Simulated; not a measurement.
**C₄H₁₄Al₂Cl₂N₂: single points with varied inputs**

How do the results and run time of C₄H₁₄Al₂Cl₂N₂ respond when the settings are drawn wide?

Program: an electronic-structure code, Gaussian basis. Level of theory: the settings change from run to run. These are calculated values, not measurements.

## 1. The relaxed structure

The structure was relaxed beforehand with PBE0-D4 in a triple-zeta def2 set.

24 atoms, charge 0, spin multiplicity 1.

Atoms are counted from 1 here; the program's logs count them from 0.

Bond lengths: C1–N2 1.472 Å, C1–H11 1.090 Å, C1–H12 1.094 Å, C1–H13 1.094 Å, N2–C3 1.470 Å, N2–Al4 1.952 Å, N2–Al9 1.952 Å, C3–H14 1.095 Å, C3–H15 1.095 Å, C3–H16 1.091 Å, Al4–Cl5 2.123 Å, Al4–N6 1.952 Å, Al4–H17 1.581 Å, N6–C7 1.472 Å, N6–C8 1.470 Å, N6–Al9 1.952 Å, C7–H18 1.090 Å, C7–H19 1.094 Å and more. Angles: N2–C1–H11 110.9°, N2–C1–H12 110.6°, N2–C1–H13 110.6°, H11–C1–H12 107.9°, H11–C1–H13 107.9°, H12–C1–H13 108.9°, C1–N2–C3 109.6°, C1–N2–Al4 114.7°, C1–N2–Al9 114.7°, C3–N2–Al4 113.8°, C3–N2–Al9 113.7°, Al4–N2–Al9 89.3°, N2–C3–H14 110.8°, N2–C3–H15 110.8°, N2–C3–H16 110.4°, H14–C3–H15 108.1°, H14–C3–H16 108.3°, H15–C3–H16 108.4° and more.

Geometry (Å):

```
C    -0.0041   -1.8217   -1.5485
N     0.0876   -1.3604   -0.1536
C     0.2546   -2.5171    0.7380
Al   -1.3353   -0.1424    0.3967
Cl   -2.8679   -0.0089   -1.0660
N    -0.0763    1.3440    0.2644
C    -0.2473    2.1893   -0.9285
C    -0.0310    2.1901    1.4656
Al    1.3909    0.0612    0.1503
Cl    2.6013    0.3988   -1.5606
H    -0.1287   -0.9792   -2.2289
H    -0.8618   -2.4882   -1.6772
H     0.9058   -2.3560   -1.8372
H     1.1658   -3.0710    0.4889
H    -0.5948   -3.2023    0.6482
H     0.3242   -2.1907    1.7762
H    -1.7450   -0.3997    1.9022
H    -0.2836    1.5821   -1.8330
H    -1.1801    2.7573   -0.8666
H     0.5875    2.8894   -1.0262
H     0.8035    2.8970    1.4113
H     0.0959    1.5771    2.3586
H    -0.9570    2.7650    1.5708
H     2.0959   -0.1134    1.5550
```

## 2. HSE06/STO-3G

This run has charge +1, multiplicity 2, D3(BJ) with three-body dispersion.

Contents of in.yaml:

```yaml
crystal:
  periodic: [false, false, false]
  atoms:
    - {symbol: C, position_ang: [-0.004066, -1.821683, -1.548493]}
    - {symbol: N, position_ang: [0.087621, -1.360405, -0.153599]}
    - {symbol: C, position_ang: [0.254612, -2.517130, 0.737982]}
    - {symbol: Al, position_ang: [-1.335315, -0.142356, 0.396737]}
    - {symbol: Cl, position_ang: [-2.867857, -0.008917, -1.066022]}
    - {symbol: N, position_ang: [-0.076333, 1.343959, 0.264405]}
    - {symbol: C, position_ang: [-0.247301, 2.189304, -0.928522]}
    - {symbol: C, position_ang: [-0.031010, 2.190084, 1.465585]}
    - {symbol: Al, position_ang: [1.390857, 0.061169, 0.150278]}
    - {symbol: Cl, position_ang: [2.601315, 0.398768, -1.560568]}
    - {symbol: H, position_ang: [-0.128682, -0.979222, -2.228867]}
    - {symbol: H, position_ang: [-0.861836, -2.488233, -1.677201]}
    - {symbol: H, position_ang: [0.905783, -2.355980, -1.837162]}
    - {symbol: H, position_ang: [1.165788, -3.070975, 0.488913]}
    - {symbol: H, position_ang: [-0.594769, -3.202345, 0.648250]}
    - {symbol: H, position_ang: [0.324222, -2.190719, 1.776221]}
    - {symbol: H, position_ang: [-1.745011, -0.399701, 1.902247]}
    - {symbol: H, position_ang: [-0.283584, 1.582057, -1.833019]}
    - {symbol: H, position_ang: [-1.180145, 2.757277, -0.866563]}
    - {symbol: H, position_ang: [0.587512, 2.889425, -1.026198]}
    - {symbol: H, position_ang: [0.803486, 2.896976, 1.411298]}
    - {symbol: H, position_ang: [0.095852, 1.577078, 2.358589]}
    - {symbol: H, position_ang: [-0.957012, 2.764956, 1.570756]}
    - {symbol: H, position_ang: [2.095874, -0.113358, 1.554962]}
basis:
  gaussian: {orbitals: STO-3G}
total_charge: 1
magnetization: {spin_polarized: true, initial_magnetization: 1}
hamiltonian: {xc: {name: HSE06}, dispersion: d3bjatm}
output: {forces: true}
```

Launch:

```
> dft run in.yaml --threads 4 --pin off --events-out ev --progress --plain --max-ram 41984MiB --backend cpu
```

Standard output (excerpt; [...] marks lines left out):

```text
Functional definition: HSE06
  name "HSE06"
  cite "Heyd, Scuseria & Ernzerhof, J. Chem. Phys. 118, 8207 (2003) doi:10.1063/1.1564060"
  cite "Krukau, Vydrov, Izmaylov & Scuseria, J. Chem. Phys. 125, 224106 (2006) doi:10.1063/1.2404663"
  cite "Heyd & Scuseria, J. Chem. Phys. 120, 7274 (2004) doi:10.1063/1.1668634"
  cite "Ernzerhof & Perdew, J. Chem. Phys. 109, 3313 (1998) doi:10.1063/1.476928"
  cite "Perdew, Burke & Ernzerhof, Phys. Rev. Lett. 77, 3865 (1996) doi:10.1103/PhysRevLett.77.3865"
  parent pbe
[...]
  # The whole range is PBE's own exchange, as in plane waves. The composition of these papers is wPBEh.
[...]
1028 factors; integrals over basis functions are off by at most 6.7e-5 eV
147 factors; integrals over basis functions are off by at most 1.9e-7 eV
[...]
mean field -45054.08877510 eV, -1655.7072237265 hartree, gradient 8.1e-6 eV, S^2 0.753970; 6 other end points of the search recorded, 0 dependent functions left out
[...]
reference -45054.08881108 eV, -1655.7072250488 hartree; 56, 55 occupied and 24, 25 virtual orbitals, 1028 factors
Total energy: -45054.75887110 eV, -1655.7318493006 hartree
Atom 0 at    -0.004066    -1.821683    -1.548493 Å, force    -0.076017    -0.393181    -1.163652 eV/Å
Atom 1 at     0.087621    -1.360405    -0.153599 Å, force    -0.128395     2.669337     0.780491 eV/Å
Atom 2 at     0.254612    -2.517130     0.737982 Å, force     0.149288    -1.063291     0.771554 eV/Å
[...]
Atom 8 at     1.390857     0.061169     0.150278 Å, force     0.341470    -0.117243     0.885076 eV/Å
Atom 9 at     2.601315     0.398768    -1.560568 Å, force    -0.365485    -0.081118     0.383057 eV/Å
Atom 10 at    -0.128682    -0.979222    -2.228867 Å, force    -0.052392     0.382028    -0.264187 eV/Å
Atom 11 at    -0.861836    -2.488233    -1.677201 Å, force    -0.231611    -0.328656    -0.053442 eV/Å
Atom 12 at     0.905783    -2.355980    -1.837162 Å, force     0.264218    -0.291492    -0.098182 eV/Å
Atom 13 at     1.165788    -3.070975     0.488913 Å, force     0.255121    -0.215530    -0.117167 eV/Å
Atom 14 at    -0.594769    -3.202345     0.648250 Å, force    -0.237442    -0.252303    -0.072678 eV/Å
Atom 15 at     0.324222    -2.190719     1.776221 Å, force     0.026986     0.137611     0.411989 eV/Å
Atom 16 at    -1.745011    -0.399701     1.902247 Å, force     0.385011     0.238522    -1.394746 eV/Å
Atom 17 at    -0.283584     1.582057    -1.833019 Å, force    -0.011710    -0.288223    -0.367755 eV/Å
Atom 18 at    -1.180145     2.757277    -0.866563 Å, force    -0.269711     0.299564     0.043772 eV/Å
Atom 19 at     0.587512     2.889425    -1.026198 Å, force     0.226093     0.336772    -0.001167 eV/Å
Atom 20 at     0.803486     2.896976     1.411298 Å, force     0.225588     0.269299    -0.042232 eV/Å
Atom 21 at     0.095852     1.577078     2.358589 Å, force     0.050557    -0.251019     0.351980 eV/Å
Atom 22 at    -0.957012     2.764956     1.570756 Å, force    -0.266923     0.232554     0.002275 eV/Å
Atom 23 at     2.095874    -0.113358     1.554962 Å, force    -0.658481     0.161395    -1.300347 eV/Å
Dipole moment:     0.082075    -0.120042     0.808803 e Å
```

Wall time 19 s (4 threads, shared host).

Largest force 2.784 eV/Å, ⟨S²⟩ 0.754.

## 3. B2GP-PLYP/def2-SVPD

Set apart from the defaults: coordinates scaled by 0.92.

Contents of in.yaml:

```yaml
crystal:
  periodic: [false, false, false]
  atoms:
    - {symbol: C, position_ang: [-0.003741, -1.675948, -1.424614]}
    - {symbol: N, position_ang: [0.080611, -1.251573, -0.141311]}
    - {symbol: C, position_ang: [0.234243, -2.315760, 0.678944]}
    - {symbol: Al, position_ang: [-1.228490, -0.130967, 0.364998]}
    - {symbol: Cl, position_ang: [-2.638429, -0.008204, -0.980740]}
    - {symbol: N, position_ang: [-0.070226, 1.236442, 0.243252]}
    - {symbol: C, position_ang: [-0.227517, 2.014160, -0.854240]}
    - {symbol: C, position_ang: [-0.028529, 2.014878, 1.348338]}
    - {symbol: Al, position_ang: [1.279589, 0.056276, 0.138256]}
    - {symbol: Cl, position_ang: [2.393209, 0.366867, -1.435723]}
    - {symbol: H, position_ang: [-0.118387, -0.900884, -2.050558]}
    - {symbol: H, position_ang: [-0.792889, -2.289174, -1.543025]}
    - {symbol: H, position_ang: [0.833321, -2.167501, -1.690189]}
    - {symbol: H, position_ang: [1.072525, -2.825297, 0.449800]}
    - {symbol: H, position_ang: [-0.547188, -2.946158, 0.596390]}
    - {symbol: H, position_ang: [0.298284, -2.015461, 1.634123]}
    - {symbol: H, position_ang: [-1.605410, -0.367725, 1.750067]}
    - {symbol: H, position_ang: [-0.260897, 1.455492, -1.686377]}
    - {symbol: H, position_ang: [-1.085734, 2.536695, -0.797238]}
    - {symbol: H, position_ang: [0.540511, 2.658271, -0.944102]}
    - {symbol: H, position_ang: [0.739207, 2.665218, 1.298394]}
    - {symbol: H, position_ang: [0.088184, 1.450911, 2.169902]}
    - {symbol: H, position_ang: [-0.880451, 2.543760, 1.445096]}
    - {symbol: H, position_ang: [1.928204, -0.104289, 1.430565]}
basis:
  gaussian: {orbitals: def2-SVPD}
hamiltonian: {xc: {name: B2GP-PLYP}}
output: {forces: true}
```

Launch:

```
> dft run in.yaml --threads 4 --pin off --events-out ev --progress --plain --max-ram 41984MiB --backend cuda --devices 0, --max-vram 37GiB
```

Standard output (excerpt; [...] marks lines left out):

```text
Functional definition: B2GP-PLYP
  name "B2GP-PLYP"
  cite "Karton, Tarnopolsky, Lamère, Schatz & Martin, J. Phys. Chem. A 112, 12868 (2008) doi:10.1021/jp801805p"
  cite "Becke, Phys. Rev. A 38, 3098 (1988) doi:10.1103/PhysRevA.38.3098"
  cite "Lee, Yang & Parr, Phys. Rev. B 37, 785 (1988) doi:10.1103/PhysRevB.37.785"
[...]
3216 factors; integrals over basis functions are off by at most 1.0e-3 eV
[...]
mean field -45536.44679904 eV, -1673.4335541525 hartree, gradient 6.7e-7 eV, S^2 0.000000; 0 other end points of the search recorded, 0 dependent functions left out
26 core orbitals not correlated: weight in the atoms' cores, before any rotation towards them, 1.000 or more for the frozen orbitals, at most 0.000 for the correlated occupied ones
reference -45536.44697502 eV, -1673.4335606196 hartree; 30, 30 occupied and 278, 278 virtual orbitals, 3216 factors
[...]
Atom 14 at    -0.547188    -2.946158     0.596390 Å, force    -3.099333    -2.730744    -0.181824 eV/Å
Atom 15 at     0.298284    -2.015461     1.634123 Å, force     0.294921     0.897654     3.999036 eV/Å
Atom 16 at    -1.605410    -0.367725     1.750067 Å, force    -0.599639    -0.375154     2.191476 eV/Å
Atom 17 at    -0.260897     1.455492    -1.686377 Å, force    -0.175605    -1.972157    -3.576104 eV/Å
Atom 18 at    -1.085734     2.536695    -0.797238 Å, force    -3.450889     2.244470     0.028033 eV/Å
Atom 19 at     0.540511     2.658271    -0.944102 Å, force     3.031457     2.729237    -0.557576 eV/Å
Atom 20 at     0.739207     2.665218     1.298394 Å, force     3.080311     2.757994     0.004715 eV/Å
Atom 21 at     0.088184     1.450911     2.169902 Å, force     0.472554    -2.017681     3.548318 eV/Å
Atom 22 at    -0.880451     2.543760     1.445096 Å, force    -3.403549     2.271970     0.591943 eV/Å
Atom 23 at     1.928204    -0.104289     1.430565 Å, force     1.029515    -0.253501     2.044149 eV/Å
Dipole moment:     0.006780    -0.009957     0.066918 e Å
```

Run time: 6 s. Hardware: 1 × H100 (card shared with other runs) with 4 threads, shared host; peak host memory 2.8 GiB.

Largest force 4.462 eV/Å, dipole 0.33 D.

## 4. wPBEh/def2-SVP

Contents of in.yaml:

```yaml
crystal:
  periodic: [false, false, false]
  atoms:
    - {symbol: C, position_ang: [-0.004066, -1.821683, -1.548493]}
    - {symbol: N, position_ang: [0.087621, -1.360405, -0.153599]}
    - {symbol: C, position_ang: [0.254612, -2.517130, 0.737982]}
    - {symbol: Al, position_ang: [-1.335315, -0.142356, 0.396737]}
    - {symbol: Cl, position_ang: [-2.867857, -0.008917, -1.066022]}
    - {symbol: N, position_ang: [-0.076333, 1.343959, 0.264405]}
    - {symbol: C, position_ang: [-0.247301, 2.189304, -0.928522]}
    - {symbol: C, position_ang: [-0.031010, 2.190084, 1.465585]}
    - {symbol: Al, position_ang: [1.390857, 0.061169, 0.150278]}
    - {symbol: Cl, position_ang: [2.601315, 0.398768, -1.560568]}
    - {symbol: H, position_ang: [-0.128682, -0.979222, -2.228867]}
    - {symbol: H, position_ang: [-0.861836, -2.488233, -1.677201]}
    - {symbol: H, position_ang: [0.905783, -2.355980, -1.837162]}
    - {symbol: H, position_ang: [1.165788, -3.070975, 0.488913]}
    - {symbol: H, position_ang: [-0.594769, -3.202345, 0.648250]}
    - {symbol: H, position_ang: [0.324222, -2.190719, 1.776221]}
    - {symbol: H, position_ang: [-1.745011, -0.399701, 1.902247]}
    - {symbol: H, position_ang: [-0.283584, 1.582057, -1.833019]}
    - {symbol: H, position_ang: [-1.180145, 2.757277, -0.866563]}
    - {symbol: H, position_ang: [0.587512, 2.889425, -1.026198]}
    - {symbol: H, position_ang: [0.803486, 2.896976, 1.411298]}
    - {symbol: H, position_ang: [0.095852, 1.577078, 2.358589]}
    - {symbol: H, position_ang: [-0.957012, 2.764956, 1.570756]}
    - {symbol: H, position_ang: [2.095874, -0.113358, 1.554962]}
basis:
  gaussian: {orbitals: def2-SVP}
hamiltonian: {xc: {name: wPBEh}}
```

Launch:

```
> dft run in.yaml --threads 4 --pin off --events-out ev --progress --plain --max-ram 41984MiB --backend cpu
```

Standard output (excerpt; [...] marks lines left out):

```text
Functional definition: wPBEh
  name "wPBEh"
  cite "Heyd, Scuseria & Ernzerhof, J. Chem. Phys. 118, 8207 (2003) doi:10.1063/1.1564060"
  cite "Krukau, Vydrov, Izmaylov & Scuseria, J. Chem. Phys. 125, 224106 (2006) doi:10.1063/1.2404663"
  cite "Heyd & Scuseria, J. Chem. Phys. 120, 7274 (2004) doi:10.1063/1.1668634"
  cite "Ernzerhof & Perdew, J. Chem. Phys. 109, 3313 (1998) doi:10.1063/1.476928"
  cite "Perdew, Burke & Ernzerhof, Phys. Rev. Lett. 77, 3865 (1996) doi:10.1103/PhysRevLett.77.3865"
  parent pbe
[...]
2666 factors; their error is unknown
174 factors; integrals over basis functions are off by at most 2.4e-7 eV
[...]
mean field -45564.83160860 eV, -1674.4766766639 hartree, gradient 1.7e-5 eV, S^2 0.000000; 0 other end points of the search recorded, 0 dependent functions left out
reference -45564.83166198 eV, -1674.4766786255 hartree; 56, 56 occupied and 170, 170 virtual orbitals, 2666 factors
Total energy: -45564.83166198 eV, -1674.4766786255 hartree
```

Run time: 9.1 s. Hardware: 4 threads, shared host; peak memory 1.1 GiB.

## 5. PBE0-DH/def2-SVP

in.yaml, as its differences from that of step 4:

```diff
@@ -29,2 +29,2 @@
   gaussian: {orbitals: def2-SVP}
-hamiltonian: {xc: {name: wPBEh}}
+hamiltonian: {xc: {name: PBE0-DH}}
```

Same command.

Standard output (excerpt; [...] marks lines left out):

```text
Functional definition: PBE0-DH
  name "PBE0-DH"
  cite "Brémond & Adamo, J. Chem. Phys. 135, 024106 (2011) doi:10.1063/1.3604569"
  cite "Perdew, Burke & Ernzerhof, Phys. Rev. Lett. 77, 3865 (1996) doi:10.1103/PhysRevLett.77.3865"
[...]
2222 factors; integrals over basis functions are off by at most 1.4e-3 eV
[...]
mean field -45554.09739682 eV, -1674.0822016570 hartree, gradient 3.6e-6 eV, S^2 0.000000; 0 other end points of the search recorded, 0 dependent functions left out
26 core orbitals not correlated: weight in the atoms' cores, before any rotation towards them, 1.000 or more for the frozen orbitals, at most 0.000 for the correlated occupied ones
reference -45554.09742377 eV, -1674.0822026473 hartree; 30, 30 occupied and 170, 170 virtual orbitals, 2222 factors
second order -44.38269793 eV of doubles, -0.00000000 eV of singles
Total energy: -45559.64526101 eV, -1674.2860819055 hartree
```

Wall time 14 s (4 threads, shared host).

## 6. PBEsol/def2-mTZVP

This run has D3(BJ) dispersion.

in.yaml, as its differences from that of step 5:

```diff
@@ -28,3 +28,4 @@
 basis:
-  gaussian: {orbitals: def2-SVP}
-hamiltonian: {xc: {name: PBE0-DH}}
+  gaussian: {orbitals: def2-mTZVP}
+hamiltonian: {xc: {name: PBEsol}, dispersion: d3bj}
+output: {forces: true}
```

Same command.

Standard output (excerpt; [...] marks lines left out):

```text
Functional definition: PBEsol
  name "PBEsol"
  cite "Perdew et al., Phys. Rev. Lett. 100, 136406 (2008) doi:10.1103/PhysRevLett.100.136406"
  cite "Perdew, Burke & Ernzerhof, Phys. Rev. Lett. 77, 3865 (1996) doi:10.1103/PhysRevLett.77.3865"
  parent pbesol
[...]
2548 factors; their error is unknown
[...]
mean field -45483.34309517 eV, -1671.4820290301 hartree, gradient 1.3e-5 eV, S^2 0.000000; 0 other end points of the search recorded, 0 dependent functions left out
[...]
reference -45483.34315808 eV, -1671.4820313420 hartree; 56, 56 occupied and 188, 188 virtual orbitals, 2548 factors
Total energy: -45483.76052893 eV, -1671.4973694380 hartree
Atom 0 at    -0.004066    -1.821683    -1.548493 Å, force     0.012511     0.072237     0.198711 eV/Å
Atom 1 at     0.087621    -1.360405    -0.153599 Å, force    -0.002501     0.020825    -0.012727 eV/Å
[...]
Atom 14 at    -0.594769    -3.202345     0.648250 Å, force    -0.268257    -0.221193    -0.020289 eV/Å
Atom 15 at     0.324222    -2.190719     1.776221 Å, force     0.023955     0.091552     0.340170 eV/Å
Atom 16 at    -1.745011    -0.399701     1.902247 Å, force    -0.056894    -0.034076     0.196805 eV/Å
Atom 17 at    -0.283584     1.582057    -1.833019 Å, force    -0.014249    -0.187691    -0.312698 eV/Å
Atom 18 at    -1.180145     2.757277    -0.866563 Å, force    -0.306332     0.179483     0.005681 eV/Å
Atom 19 at     0.587512     2.889425    -1.026198 Å, force     0.272639     0.222906    -0.046720 eV/Å
Atom 20 at     0.803486     2.896976     1.411298 Å, force     0.265245     0.225404    -0.008187 eV/Å
Atom 21 at     0.095852     1.577078     2.358589 Å, force     0.040781    -0.186174     0.297290 eV/Å
Atom 22 at    -0.957012     2.764956     1.570756 Å, force    -0.292865     0.183668     0.042351 eV/Å
Atom 23 at     2.095874    -0.113358     1.554962 Å, force     0.095450    -0.022361     0.183062 eV/Å
Dipole moment:     0.021554    -0.031575     0.212554 e Å
```

Run time: 7.5 s. Hardware: 4 threads, shared host.

Largest force 0.365 eV/Å, dipole 1.04 D.

## 7. RPBE/cc-pVDZ

Set apart from the defaults: a grid of angular degree 47, D3(BJ) with three-body dispersion, the search for lower states set to light.

in.yaml, as its differences from that of step 6:

```diff
@@ -28,4 +28,5 @@
 basis:
-  gaussian: {orbitals: def2-mTZVP}
-hamiltonian: {xc: {name: PBEsol}, dispersion: d3bj}
+  gaussian: {orbitals: cc-pVDZ, final_grid: {core_spheres: 20, valence_spheres: 16, degree: 47}}
+hamiltonian: {xc: {name: RPBE}, dispersion: d3bjatm}
+scf: {lower_state_search: light}
 output: {forces: true}
```

Launched as before.

Standard output (excerpt; [...] marks lines left out):

```text
Functional definition: RPBE
  name "RPBE"
  cite "Hammer, Hansen & Nørskov, Phys. Rev. B 59, 7413 (1999) doi:10.1103/PhysRevB.59.7413"
  cite "Perdew, Burke & Ernzerhof, Phys. Rev. Lett. 77, 3865 (1996) doi:10.1103/PhysRevLett.77.3865"
[...]
2962 factors; their error is unknown
[...]
mean field -45598.63758109 eV, -1675.7190232386 hartree, gradient 3.8e-5 eV, S^2 0.000000; 0 other end points of the search recorded, 0 dependent functions left out
[...]
reference -45598.63763552 eV, -1675.7190252386 hartree; 56, 56 occupied and 170, 170 virtual orbitals, 2962 factors
Total energy: -45602.77039859 eV, -1675.8709014804 hartree
Atom 0 at    -0.004066    -1.821683    -1.548493 Å, force    -0.005351     0.054066    -0.013926 eV/Å
Atom 1 at     0.087621    -1.360405    -0.153599 Å, force    -0.003368    -0.058633    -0.088733 eV/Å
[...]
Atom 14 at    -0.594769    -3.202345     0.648250 Å, force    -0.414672    -0.309693    -0.056488 eV/Å
Atom 15 at     0.324222    -2.190719     1.776221 Å, force     0.026546     0.209401     0.465985 eV/Å
Atom 16 at    -1.745011    -0.399701     1.902247 Å, force    -0.047270    -0.037630     0.223471 eV/Å
Atom 17 at    -0.283584     1.582057    -1.833019 Å, force    -0.008268    -0.340229    -0.372821 eV/Å
Atom 18 at    -1.180145     2.757277    -0.866563 Å, force    -0.451166     0.251999     0.050496 eV/Å
Atom 19 at     0.587512     2.889425    -1.026198 Å, force     0.410854     0.316601    -0.027475 eV/Å
Atom 20 at     0.803486     2.896976     1.411298 Å, force     0.404140     0.324866    -0.045472 eV/Å
Atom 21 at     0.095852     1.577078     2.358589 Å, force     0.059621    -0.335241     0.381844 eV/Å
Atom 22 at    -0.957012     2.764956     1.570756 Å, force    -0.449369     0.260962     0.031781 eV/Å
Atom 23 at     2.095874    -0.113358     1.554962 Å, force     0.091374    -0.026910     0.210974 eV/Å
Dipole moment:     0.016708    -0.024480     0.164756 e Å
```

Wall time 13 s (4 threads, shared host).

Largest force 0.640 eV/Å, dipole 0.80 D.

[end of part 1 of 2]

Hardware used for the timed runs behind this: 4 threads (processor not recorded), plus one NVIDIA H100 GPU for one of the runs. Some GPUs were shared, and the program was a development build.
